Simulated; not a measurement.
IrRu under changes of volume

One of the cells (13.924 Å³/atom); the others are scaled copies at fixed shape and fractional positions:

```
Ir Ru
1.0
     2.72491    0.00000    0.00000
    -1.36246    2.35984    0.00000
     0.00000    0.00000    4.33070
Ir Ru
1 1
Direct
  0.00000 0.00000 0.50000
  0.66667 0.33333 0.00000
```

The cell comes from a database or a generator and needn't be the stable form of this composition.

```yaml
Program: an electronic-structure code
Functional: PBE
Potentials_or_basis: built-in PAW
Cutoff: "420 eV (not typed: the program's choice for these potentials)"
k_mesh: 11 × 11 × 6
Occupations: fermi-dirac, width 0.05 eV
Spin: no spin polarisation
```

```tsv
volume (Å³/atom)	energy over the lowest point (meV/atom)	pressure (GPa)
13.089	?	?
13.367	47.24	21.2
13.645	18.04	12.7
13.924	2.81	5.1
14.202	0.00	-1.6
14.481	8.23	-7.6
14.759	26.26	-12.9
```

**Question.** What does the run at 13.089 Å³/atom give?

**Answer.** Energy over the lowest point 92.16 meV/atom; pressure 30.8 GPa.

Worked out: A Birch-Murnaghan fit of order 3 (a polynomial in V^(-2/3)) to the other rows has its minimum at 14.13 Å³/atom with B0 = V·E''(V) = 332 GPa and B' = 5.0 at fixed shape and positions, which overstates the stiffness. It gives 92.12 meV/atom at 13.089 Å³/atom, against the run's 92.16, and -dE/dV = 30.8 GPa, against 30.8.

Energies are extrapolated to zero smearing.

Cost: 7 timed runs behind this (PBE single point; inputs of 2 atoms) took 1.8 to 2.7 s of wall time each (median 1.8 s), on one thread of Intel Xeon at 2.3 GHz. Launch command: `dft run input.yaml --threads 1 --pin off --max-ram 3584MiB --backend cpu --events-out ev --progress --plain --runs-dir out`. The hosts were shared with other jobs. The program was a development build.
